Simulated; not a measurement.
**HfSiO4: field gradients as cell or settings change**

Aim: follow the field gradients at the nuclei of HfSiO4 through further changes. The cell is a COD entry. Planned: ions relaxed at fixed cell; a check of dispersion with method with width; functional r2SCAN at the relaxed positions; a check of hubbard.

Program: an electronic-structure code. Level of theory: DFT, PBE, plane-wave PAW, default files, scalar-relativistic, frozen cores, as far as a step names no other. These are calculated values, not measurements.

### 1 Starting point

Symmetry: I4_1/amd, No. 141, tetragonal system. Conventional cell: a = 6.572 Å, b = 6.572 Å, c = 5.963 Å, α = 90.00°, β = 90.00°, γ = 90.00°. Hf (site symmetry -4m2) is surrounded by 8 O at 2.11 to 2.26 Å. Si (site symmetry -4m2) has 4 O at 1.62 Å as nearest neighbours. Around O (site symmetry m) lie 1 Si at 1.62 Å and 2 Hf at 2.11 to 2.26 Å.

Coordinates:

```cif
data_structure
_symmetry_space_group_name_H-M 'I4_1/amd:1'
_symmetry_Int_Tables_number 141
_cell_length_a 6.5725
_cell_length_b 6.5725
_cell_length_c 5.9632
_cell_angle_alpha 90.000
_cell_angle_beta 90.000
_cell_angle_gamma 90.000
_cell_volume 257.60
loop_
_atom_site_label
_atom_site_type_symbol
_atom_site_symmetry_multiplicity
_atom_site_Wyckoff_symbol
_atom_site_fract_x
_atom_site_fract_y
_atom_site_fract_z
_atom_site_occupancy
Hf1 Hf 4 a 0.00000 0.50000 0.25000 1
Si1 Si 4 b 0.50000 0.00000 0.25000 1
O1 O 16 h 0.50000 0.31550 0.81980 1
```

The earlier run gave: gap on the mesh 5.45 eV, largest force 0.335 eV/Å, pressure 7.5 GPa.

Like atoms gathered into sites:

| site | atoms | first shell | V_zz (10²¹ V/m²) | η | C_Q (MHz) |
| --- | --- | --- | --- | --- | --- |
| Hf | 1, 2 | 8 O at 2.11–2.26 Å | 12.60 | 0.00 | 1025 (¹⁷⁷Hf) |
| Si | 3, 4 | 4 O at 1.62 Å | -2.04 | 0.00 | – |
| O | 5, 6, 7, 8, … | 1 Si at 1.62 Å, 2 Hf at 2.11–2.26 Å | 4.85 | 0.87 | -3.00 (¹⁷O) |

Conventions: |V_zz| ≥ |V_yy| ≥ |V_xx|, η = (V_xx − V_yy)/V_zz, C_Q = eQV_zz/h. Quadrupole moments are those of Pyykkö's year-2017 table. A dash under C_Q marks elements without a common quadrupolar isotope.

### 2 Ions relaxed at fixed cell

The input, input.yaml:

```yaml
crystal:
  lattice:
    - [-3.28625, 3.28625, 2.9816]
    - [3.28625, -3.28625, 2.9816]
    - [3.28625, 3.28625, -2.9816]
  atoms:
    - { symbol: Hf, position: [0.75, 0.25, 0.5] }
    - { symbol: Hf, position: [0.0, 0.0, 0.0] }
    - { symbol: Si, position: [0.25, 0.75, 0.5] }
    - { symbol: Si, position: [0.5, 0.5, 0.0] }
    - { symbol: O, position: [0.1353, 0.3198, 0.8155] }
    - { symbol: O, position: [0.0698, 0.7543, 0.6845] }
    - { symbol: O, position: [0.5043, 0.3198, 0.1845] }
    - { symbol: O, position: [0.0698, 0.3853, 0.3155] }
    - { symbol: O, position: [0.6147, 0.9302, 0.6845] }
    - { symbol: O, position: [0.6802, 0.8647, 0.1845] }
    - { symbol: O, position: [0.2457, 0.9302, 0.3155] }
    - { symbol: O, position: [0.6802, 0.4957, 0.8155] }
kpoints:
  mp_grid: { grid: [7, 7, 7] }
scf:
  occupations: { method: fermi_dirac, width: 0.02 }
hamiltonian:
  xc: pbe
  pseudopotentials: { kind: paw, frozen_core: stored }
output:
  forces: true
  stress: true
  populations: true
  efg: { quadrupole_moments_barn: { Hf: 3.365, O: -0.02558 } }
relax:
  f_tol: 0.02
  max_steps: 60
```

On the command line:

```bash
> dft run input.yaml --threads 4 --pin off --max-ram 8192MiB --backend cpu --events-out ev --progress --plain --runs-dir out
```

Standard output:

```text
Warning: output.stress: scf.convergence.dr2_threshold = 1e-7 eV (the SCF's general default) is looser than the 1.2e-9 eV advised for a printed stress (1e-10 eV for each atom of the cell: 12). What an SCF threshold leaves in a stress goes as its square root, and in the free energy as the threshold itself, and one threshold admits the most on a small cell: of the crystals measured, under no hybrid functional and no lock of the moments, on runs that ended without the residual-converged pass, on stresses that held no estimate of that error, the worst erred by over 100 MPa in a component at 1e-7 eV an atom and by under 5 at 1e-10. Every solve of this run answers to scf.convergence.dr2_threshold, and the tensor of one is reported: a single SCF on the reported geometry and on this run's grids (its basis.xc_grid and basis.ecutrho_ratio typed), with scf.convergence.dr2_threshold at 1.2e-9 eV or tighter, prints it and tightens no other solve. Else set scf.convergence.dr2_threshold to 1.2e-9 eV or tighter. The threshold is an SCF's pass mark: one that does not reach it within its budget of iterations ends unconverged, or closes short of it on a stop that the run arms, and scf.convergence.dr2_threshold's page says what that costs each kind of run
Warning: RAYON_NUM_THREADS=4 ignored (pool sized by the plan → 4); use --threads N
Hf: output.efg is read without spin–orbit coupling, which moves field gradients at and beside such atoms by some per cent and up to a factor of two; PAW files take it under magnetization.noncollinear and magnetization.spin_orbit
Engine: dft, x86_64-unknown-linux-gnu
Pseudopotentials: kind: paw
Pseudopotential: Hf, paw, valence charge 26, recommended cutoff 420 eV (normal), Hf.paw
Pseudopotential: Si, paw, valence charge 4, recommended cutoff 420 eV (normal), Si.paw
Pseudopotential: O, paw, valence charge 6, recommended cutoff 420 eV (normal), O.paw
Functional definition: PBE
  parameter kappa = 0.804
  parameter beta = 0.06672455060314922
  exchange = pbe_x(kappa = kappa, mu = beta*pi^2/3)
  correlation = pbe_c(beta = beta)
Crystal: 12 atoms, lattice volume = 128.798 Å³
Basis set: ecut = 420 eV, 2513 PW (Γ), exchange–correlation on 80×80×80 points (8 copies of the dense FFT grid, shifted against one another)
Bands: 66, of which v1, the nominal top of the filled ones, is band 54 counted from 1 (53 counted from 0)
Symmetry: 16 space group operations
Space group: I41/amd (ITA 141), of the structure as read, at distance tolerance 5.1e-5 Å
k-points: 40 of 343
Non-local potential: Hf, projectors of the file, l = 0: 3, l = 1: 2, l = 2: 2, l = 3: 3
Non-local potential: Si, projectors of the file, l = 0: 2, l = 1: 2, l = 2: 2
Non-local potential: O, projectors of the file, l = 0: 2, l = 1: 2, l = 2: 1
PAW form: soft (Blöchl's): semilocal exchange-correlation on the pseudo side does not see the compensation charge
PAW one-centre angular grid: Hf, 590 points (default); XC on 64 Gauss nodes
PAW one-centre angular grid: Si, 110 points (default); XC on 64 Gauss nodes
PAW one-centre angular grid: O, 110 points (default); XC on 64 Gauss nodes
Initial density: superposition of atomic densities (neutral atoms: chi_scale 0, normalization atom), corrected by the library's trained network
Initial wavefunctions: pseudopotential atomic-orbital guess
Functional: x = pbe(κ = 0.804, μ = 0.2195149727645171), c = pbe(β = 0.06672455060314922)
SCF iter   1: F=—  HF=-37271.652920 eV  |F-HF|=—  |Δ(HF+E_count)|=         —  Δρ=1.99e-3  dr2=3.54e-3  ethr=1.77e-3  ⟨swp⟩=6.2  Hψ=10479  notcnv=0  defer=7
preconditioner: auto → Resta (q_TF=auto, 2.649 Å⁻¹)  ε∞=4.6  [insulator: Δε(μ)=5.426 eV  Ē_g=17.687 eV  σ=0.020 eV  W_gap=1.00  n_scr=42 (ndim 8)  ℏωp=33.4 eV  f_vac=0.044  D(μ)=0.00/eV (n_scr^D=0)  ε∞_Penn≈4.6]
SCF iter   2: F=—  HF=-37271.654463 eV  |F-HF|=—  |Δ(HF+E_count)|=   1.54e-3  Δρ=1.12e-3  dr2=8.43e-4  ethr=3.27e-6  ⟨swp⟩=2.0  Hψ=5439  notcnv=0  defer=158
SCF iter   3: F=—  HF=-37271.655206 eV  |F-HF|=—  |Δ(HF+E_count)|=   7.43e-4  Δρ=2.95e-4  dr2=1.36e-4  ethr=7.80e-7  ⟨swp⟩=2.0  Hψ=4563  notcnv=0  defer=158
SCF iter   4: F=—  HF=-37271.655228 eV  |F-HF|=—  |Δ(HF+E_count)|=   2.20e-5  Δρ=1.23e-4  dr2=2.40e-5  ethr=1.26e-7  ⟨swp⟩=2.0  Hψ=4630  notcnv=0  defer=158
iter 5 did not close the SCF: its close was put off for the readings that it lacked (scf_convergence_deferred on its scf_iter line)
SCF iter   5: F=-37271.655225 eV  HF=-37271.655229 eV  |F-HF|=4.24e-6  |Δ(HF+E_count)|=   1.40e-6  Δρ=5.81e-5  dr2=6.82e-6  ethr=2.22e-8  ⟨swp⟩=2.3  Hψ=4005  notcnv=0  defer=158
SCF iter   6: F=-37271.655229 eV  HF=-37271.655229 eV  |F-HF|=2.74e-7  |Δ(HF+E_count)|=   3.19e-7  Δρ=3.04e-5  dr2=1.04e-6  ethr=6.32e-9  ⟨swp⟩=2.1  Hψ=9115  notcnv=0
SCF 1 converged in 6 iterations: F = -37271.655229 eV  dr2 = 1.04e-6
relax step   1: F+E_penalty+E_count = -37271.65522916 eV  Δ(F+E_penalty+E_count) = +0.000e0 eV  max|allowed force component| = 2.727e-1 eV/Å  Δτ_max = 0.0000 Å  (6 SCF iters, dr2 threshold 1.00e-5 eV, accepted)
Initial density: handed on by an earlier stage of this run
Initial wavefunctions: those handed on with the density
iter 1 solved again at ethr=7.65e-7 eV; its pass at ethr=3.10e-3 eV (dr2=8.26e-4 eV) is discarded
SCF iter   1: F=—  HF=-37271.662135 eV  |F-HF|=—  |Δ(HF+E_count)|=         —  Δρ=7.32e-4  dr2=8.41e-4  ethr=7.65e-7  ⟨swp⟩=1.9  Hψ=6819  notcnv=0  defer=161
preconditioner: auto → Resta (q_TF=auto, 2.649 Å⁻¹)  ε∞=4.6  [insulator: Δε(μ)=5.453 eV  Ē_g=17.685 eV  σ=0.020 eV  W_gap=1.00  n_scr=42 (ndim 8)  ℏωp=33.4 eV  f_vac=0.047  D(μ)=0.00/eV (n_scr^D=0)  ε∞_Penn≈4.6]
SCF iter   2: F=—  HF=-37271.661917 eV  |F-HF|=—  |Δ(HF+E_count)|=   2.19e-4  Δρ=3.12e-4  dr2=1.39e-4  ethr=7.65e-7  ⟨swp⟩=2.0  Hψ=3388  notcnv=0  defer=161
SCF iter   3: F=—  HF=-37271.661876 eV  |F-HF|=—  |Δ(HF+E_count)|=   4.10e-5  Δρ=1.03e-4  dr2=1.09e-5  ethr=1.29e-7  ⟨swp⟩=2.4  Hψ=3819  notcnv=0  defer=161
SCF iter   4: F=-37271.661871 eV  HF=-37271.661872 eV  |F-HF|=4.60e-7  |Δ(HF+E_count)|=   3.85e-6  Δρ=2.77e-5  dr2=7.86e-7  ethr=4.31e-9  ⟨swp⟩=4.0  Hψ=9191  notcnv=0
SCF 2 converged in 4 iterations: F = -37271.661871 eV  dr2 = 7.86e-7
relax step   2: F+E_penalty+E_count = -37271.66187140 eV  Δ(F+E_penalty+E_count) = -6.642e-3 eV  max|allowed force component| = 1.122e-1 eV/Å  Δτ_max = 0.0035 Å  (4 SCF iters, dr2 threshold 4.65e-6 eV, accepted)
SCF iter   1: F=—  HF=-37271.663364 eV  |F-HF|=—  |Δ(HF+E_count)|=         —  Δρ=5.32e-4  dr2=4.21e-4  ethr=3.82e-6  ⟨swp⟩=2.5  Hψ=5556  notcnv=0  defer=167
preconditioner: auto → Resta (q_TF=auto, 2.649 Å⁻¹)  ε∞=4.6  [insulator: Δε(μ)=5.467 eV  Ē_g=17.682 eV  σ=0.020 eV  W_gap=1.00  n_scr=42 (ndim 8)  ℏωp=33.4 eV  f_vac=0.047  D(μ)=0.00/eV (n_scr^D=0)  ε∞_Penn≈4.6]
SCF iter   2: F=—  HF=-37271.663254 eV  |F-HF|=—  |Δ(HF+E_count)|=   1.11e-4  Δρ=2.28e-4  dr2=7.07e-5  ethr=3.90e-7  ⟨swp⟩=2.5  Hψ=4159  notcnv=0  defer=167
SCF iter   3: F=—  HF=-37271.663234 eV  |F-HF|=—  |Δ(HF+E_count)|=   2.02e-5  Δρ=7.52e-5  dr2=6.06e-6  ethr=6.55e-8  ⟨swp⟩=2.8  Hψ=4135  notcnv=0  defer=167
SCF iter   4: F=-37271.663231 eV  HF=-37271.663232 eV  |F-HF|=3.38e-7  |Δ(HF+E_count)|=   1.89e-6  Δρ=2.16e-5  dr2=6.18e-7  ethr=7.29e-10  ⟨swp⟩=5.0  Hψ=10215  notcnv=0
SCF 3 converged in 4 iterations: F = -37271.663231 eV  dr2 = 6.18e-7
relax step   3: F+E_penalty+E_count = -37271.66323142 eV  Δ(F+E_penalty+E_count) = -1.360e-3 eV  max|allowed force component| = 3.933e-4 eV/Å  Δτ_max = 0.0025 Å  (4 SCF iters, dr2 threshold 7.87e-7 eV, accepted)
iter 1 solved again at ethr=5.82e-10 eV; its pass at ethr=3.10e-3 eV (dr2=6.28e-7 eV) is discarded
SCF iter   1: F=—  HF=-37271.663233 eV  |F-HF|=—  |Δ(HF+E_count)|=         —  Δρ=2.23e-5  dr2=6.31e-7  ethr=5.82e-10  ⟨swp⟩=1.0  Hψ=6400  notcnv=0  defer=167
preconditioner: auto → Resta (q_TF=auto, 2.649 Å⁻¹)  ε∞=4.6  [insulator: Δε(μ)=5.476 eV  Ē_g=17.682 eV  σ=0.020 eV  W_gap=1.00  n_scr=42 (ndim 8)  ℏωp=33.4 eV  f_vac=0.046  D(μ)=0.00/eV (n_scr^D=0)  ε∞_Penn≈4.6]
SCF iter   2: F=—  HF=-37271.663232 eV  |F-HF|=—  |Δ(HF+E_count)|=   1.59e-6  Δρ=1.22e-5  dr2=2.22e-7  ethr=5.82e-10  ⟨swp⟩=2.2  Hψ=3945  notcnv=0  defer=167
SCF iter   3: F=-37271.663232 eV  HF=-37271.663232 eV  |F-HF|=3.53e-8  |Δ(HF+E_count)|=   8.59e-9  Δρ=6.50e-6  dr2=7.17e-8  ethr=9.26e-11  ⟨swp⟩=4.0  Hψ=9073  notcnv=0
SCF 4 converged in 3 iterations: F = -37271.663232 eV  dr2 = 7.17e-8
relax step   4: F+E_penalty+E_count = -37271.66323162 eV  Δ(F+E_penalty+E_count) = -2.027e-7 eV  max|allowed force component| = 5.155e-4 eV/Å  Δτ_max = 0.0000 Å  (3 SCF iters, accepted)
NSCF: frozen V_eff on 40 k-points
the band table was solved once a step of the walk had ended and its energy, with any forces and stress, was formed, with the checks that follow a solve (12046 applications of the Hamiltonian). They found nothing against the state; the energy, forces and stress were not computed again (output.eigenvalues in the input reference)
SCF converged after 3 iterations
Free energy (F): -37271.663232 eV
Harris-Foulkes:  -37271.663232 eV  (|F-HF|=3.53e-8)
Internal energy: -37271.663232 eV  (E = F + TS)
E sigma→0 (E₀):  -37271.663232 eV
Fermi energy:    12.804499 eV
--- Per-component energies (eV) ---
  E_band       = -203.050952
  E_kinetic    = 2351.139820
  E_local      = -15958.135012  (includes V_loc(G=0)·N_el)
  E_nonlocal   = -2052.420338
  E_hartree    = 7142.935301
  E_xc         = -1305.720241
  E_vxc        = -1386.070011  (∫ρ·V_xc dr)
  E_paw        = -16148.307772  (= ΣΔE_a)
  E_vpaw       = 2556.516362  (= ΣTr[D̂ρ^β])
  E_aug_tail   = 0.020006  (compensation charges beyond the density's cutoff)
  E_ewald      = -11301.174995
  E_smearing   = -0.000000  (= −TS)
  E_closure    = 0.000000  (closes the sum)
  Σ components = -37271.663232   (vs F -37271.663232, Δ=0.00e0)
--- Forces (eV/Å), atoms counted from 1 ---
  atom   1  Hf     0.00000000    -0.00000000    -0.00000000
  atom   2  Hf    -0.00000000    -0.00000000     0.00000000
  atom   3  Si     0.00000000    -0.00000000     0.00000000
  atom   4  Si     0.00000000    -0.00000000    -0.00000000
  atom   5  O     -0.00000000    -0.00035817    -0.00051548
  atom   6  O      0.00035817     0.00000000    -0.00051548
  atom   7  O     -0.00000000     0.00035817    -0.00051548
  atom   8  O     -0.00035817     0.00000000    -0.00051548
  atom   9  O      0.00000000     0.00035817     0.00051548
  atom  10  O      0.00035817     0.00000000     0.00051548
  atom  11  O      0.00000000    -0.00035817     0.00051548
  atom  12  O     -0.00035817    -0.00000000     0.00051548
  max |Σ_I F_I| component: 1.13e-17 eV/Å
--- Stress (GPa, compression-positive) ---
        6.772776       0.000000       0.000000
        0.000000       6.772776      -0.000000
        0.000000      -0.000000       7.446018
  P = ⅓ Tr σ = 6.9972 GPa (69.972 kbar)
--- PAW observables at the nuclei: V_zz in 10²¹ V/m², potentials from the cell's mean, atoms counted from 1 ---
  atom   1  Hf V_zz =   +13.764348   η = 0.0000   by run symmetry: allowed   C_q = +1119.9409 MHz
            electrostatic potential = -14175.712576 V   contact ρ = none
  atom   2  Hf V_zz =   +13.764348   η = 0.0000   by run symmetry: allowed   C_q = +1119.9409 MHz
            electrostatic potential = -14175.712576 V   contact ρ = none
  atom   3  Si V_zz =    -1.984205   η = 0.0000   by run symmetry: allowed
            electrostatic potential = -1362.578603 V   contact ρ = none
  atom   4  Si V_zz =    -1.984205   η = 0.0000   by run symmetry: allowed
            electrostatic potential = -1362.578603 V   contact ρ = none
  atom   5  O  V_zz =    +4.957244   η = 0.8510   by run symmetry: allowed   C_q = -3.0662 MHz
            electrostatic potential = -626.553343 V   contact ρ = none
  atom   6  O  V_zz =    +4.957244   η = 0.8510   by run symmetry: allowed   C_q = -3.0662 MHz
            electrostatic potential = -626.553343 V   contact ρ = none
  atom   7  O  V_zz =    +4.957244   η = 0.8510   by run symmetry: allowed   C_q = -3.0662 MHz
            electrostatic potential = -626.553343 V   contact ρ = none
  atom   8  O  V_zz =    +4.957244   η = 0.8510   by run symmetry: allowed   C_q = -3.0662 MHz
            electrostatic potential = -626.553343 V   contact ρ = none
  atom   9  O  V_zz =    +4.957244   η = 0.8510   by run symmetry: allowed   C_q = -3.0662 MHz
            electrostatic potential = -626.553343 V   contact ρ = none
  atom  10  O  V_zz =    +4.957244   η = 0.8510   by run symmetry: allowed   C_q = -3.0662 MHz
            electrostatic potential = -626.553343 V   contact ρ = none
  atom  11  O  V_zz =    +4.957244   η = 0.8510   by run symmetry: allowed   C_q = -3.0662 MHz
            electrostatic potential = -626.553343 V   contact ρ = none
  atom  12  O  V_zz =    +4.957244   η = 0.8510   by run symmetry: allowed   C_q = -3.0662 MHz
            electrostatic potential = -626.553343 V   contact ρ = none
--- Band table (eV; the first three rows and the last of 40) ---
  k-point 0: bands = ["-50.2233", "-50.2145", "-19.0633", "-19.0633", "-18.9813", "-18.9683", "-18.8774", "-18.8774", "-9.0985", "-8.0453", "-7.2470", "-7.1168", "-6.6595", "-6.6595", "-6.5926", "-6.5926", "-0.1118", "-0.1072", "-0.1024", "-0.1024", "-0.0864", "-0.0864", "-0.0831", "-0.0801", "-0.0797", "-0.0792", "-0.0702", "-0.0702", "-0.0677", "-0.0677", "2.3816", "3.9937", "4.2800", "4.7544", "4.7544", "5.5352", "5.8051", "5.9700", "6.8057", "7.0131", "7.0131", "7.2015", "7.6420", "7.6420", "8.5161", "8.5161", "9.2751", "9.2751", "9.2997", "9.4283", "9.5254", "9.5254", "9.5385", "10.0857", "15.9601", "16.2513", "16.3058", "16.3932", "16.3932", "17.2622", "17.4410", "17.5084", "17.5084", "18.3552", "19.4305", "19.9336"]
  k-point 1: bands = ["-50.2228", "-50.2150", "-19.0678", "-19.0549", "-18.9820", "-18.9669", "-18.8875", "-18.8735", "-9.0248", "-8.0549", "-7.2173", "-7.1002", "-6.7024", "-6.6851", "-6.6651", "-6.6240", "-0.1134", "-0.1060", "-0.1054", "-0.1002", "-0.0908", "-0.0853", "-0.0844", "-0.0821", "-0.0803", "-0.0800", "-0.0787", "-0.0705", "-0.0667", "-0.0645", "2.5550", "4.1291", "4.4091", "4.7193", "4.7555", "5.7047", "5.9237", "6.1130", "6.4037", "6.6762", "7.2500", "7.3885", "7.4950", "7.5330", "8.5071", "8.5730", "9.1892", "9.2028", "9.2665", "9.3237", "9.3455", "9.4238", "9.5586", "9.9986", "15.8782", "16.0616", "16.3040", "16.3745", "16.6686", "17.3663", "17.3935", "17.4698", "17.6966", "18.6980", "19.6004", "19.9207"]
  k-point 2: bands = ["-50.2216", "-50.2162", "-19.0707", "-19.0309", "-19.0113", "-18.9364", "-18.9152", "-18.8718", "-8.8204", "-8.1094", "-7.1349", "-7.0532", "-6.8235", "-6.8069", "-6.7525", "-6.7099", "-0.1146", "-0.1118", "-0.1029", "-0.0982", "-0.0966", "-0.0960", "-0.0904", "-0.0853", "-0.0816", "-0.0812", "-0.0808", "-0.0683", "-0.0648", "-0.0640", "3.0249", "4.4496", "4.6407", "4.7689", "4.8390", "5.9252", "6.0104", "6.1085", "6.2339", "6.4116", "7.1009", "7.2046", "7.4364", "7.7473", "8.2653", "8.7182", "8.7358", "8.9474", "9.0460", "9.2163", "9.2409", "9.3698", "9.5066", "9.7798", "15.7270", "15.7572", "16.3296", "16.3981", "17.1273", "17.2273", "17.3746", "17.9562", "17.9702", "19.2172", "19.7257", "19.9807"]
  k-point 39: bands = ["-50.2191", "-50.2187", "-19.0768", "-19.0740", "-18.9821", "-18.9695", "-18.8697", "-18.8659", "-8.5318", "-8.4777", "-7.2649", "-7.2639", "-6.7410", "-6.7000", "-6.5984", "-6.5673", "-0.1133", "-0.1065", "-0.1051", "-0.0994", "-0.0931", "-0.0918", "-0.0893", "-0.0858", "-0.0814", "-0.0808", "-0.0757", "-0.0749", "-0.0668", "-0.0618", "3.1716", "3.2881", "4.8366", "4.8830", "5.2391", "5.4377", "6.2907", "6.4219", "6.9256", "7.0447", "7.0601", "7.0702", "8.1143", "8.2740", "8.2795", "8.2867", "8.4997", "8.6001", "8.7552", "8.9138", "8.9821", "9.0611", "9.1438", "9.2333", "16.3325", "16.3648", "16.7737", "16.8084", "16.9013", "16.9041", "17.5112", "17.5890", "18.5415", "18.6095", "19.6643", "19.8144"]
--- Relaxed structure (4 steps of the walk, 4 accepted, 0 SCFs on fresh bases) ---
  F+E_penalty+E_count = -37271.66323162 eV   max|allowed force component| = 5.155e-4 eV/Å
  atoms:
    - { symbol: Hf, position: [0.75, 0.24999999999999997, 0.4999999999999999] }
    - { symbol: Hf, position: [1.4027617712257675e-20, 1.4027617712257717e-20, 2.199471885351601e-20] }
    - { symbol: Si, position: [0.24999999999999997, 0.75, 0.4999999999999999] }
    - { symbol: Si, position: [0.5, 0.5, 2.1994718853516043e-20] }
    - { symbol: O, position: [0.1340001783914817, 0.31927808268509855, 0.814722095706383] }
    - { symbol: O, position: [0.06927808268509864, 0.7545559869787154, 0.6852779042936168] }
    - { symbol: O, position: [0.5045559869787155, 0.31927808268509855, 0.18527790429361693] }
    - { symbol: O, position: [0.06927808268509857, 0.3840001783914816, 0.31472209570638304] }
    - { symbol: O, position: [0.6159998216085183, 0.9307219173149014, 0.6852779042936168] }
    - { symbol: O, position: [0.6807219173149014, 0.8659998216085183, 0.18527790429361693] }
    - { symbol: O, position: [0.24544401302128444, 0.9307219173149013, 0.314722095706383] }
    - { symbol: O, position: [0.6807219173149014, 0.49544401302128455, 0.814722095706383] }
--- Löwdin populations: 12 sites ---
  site symbol       q [e]
     0     Hf     24.4834
     1     Hf     24.4834
     2     Si      2.3341
     3     Si      2.3341
     4      O      6.7179
     5      O      6.7179
     6      O      6.7179
     7      O      6.7179
     8      O      6.7179
     9      O      6.7179
    10      O      6.7179
    11      O      6.7179
  spilling = 0.005753 (of n_electrons = 108.000000)
```

It took 8.7 s on 4 threads of AMD EPYC 9R14 (Zen 4), shared host; peak memory 0.76 GiB.

Step by step:

| step | energy change (eV) | largest force component (eV/Å) |
| --- | --- | --- |
| 1 | 0.0000 | 0.273 |
| 2 | -0.0066 | 0.112 |
| 3 | -0.0080 | 0.000 |
| 4 | -0.0080 | 0.001 |

Largest displacement: 0.006 Å (atom 7 and its like, O); mean 0.004 Å.

At the end: gap on the mesh 5.48 eV, largest force 0.001 eV/Å, pressure 7.0 GPa.

Against step 1 (V_zz in 10²¹ V/m²):

| site | atoms | V_zz, step 1 | V_zz, step 2 | η, step 1 | η, step 2 |
| --- | --- | --- | --- | --- | --- |
| Hf | 1, 2 | 12.60 | 13.76 | 0.00 | 0.00 |
| Si | 3, 4 | -2.04 | -1.98 | 0.00 | 0.00 |
| O | 5, 6, 7, … | 4.85 | 4.96 | 0.87 | 0.85 |

The printed gradients, by site:

```tsv
site	atoms	first shell	V_zz (10²¹ V/m²)	η	C_Q (MHz)
Hf	1, 2	8 O at 2.11–2.26 Å	13.76	0.00	1120 (¹⁷⁷Hf)
Si	3, 4	4 O at 1.63 Å	-1.98	0.00	–
O	5, 6, 7, 8, …	1 Si at 1.63 Å, 2 Hf at 2.11–2.26 Å	4.96	0.85	-3.07 (¹⁷O)
```

Direction of the V_zz axis (Cartesian unit vector):

| site | atom | x | y | z |
| --- | --- | --- | --- | --- |
| Hf | 1 | 0.00 | 0.00 | 1.00 |
| Si | 3 | 0.00 | 0.00 | 1.00 |
| O | 5 | 0.00 | 0.73 | 0.68 |

The sizes of the gradients above 0.15 moved by 2.7 % in the median, 9 % at the site that moves most (small gradients counted from 0.15; Hf, 12.60 to 13.76). With rigid cores the core electrons don't respond to the crystal's field.

(Part 1 of 4 ends here.)
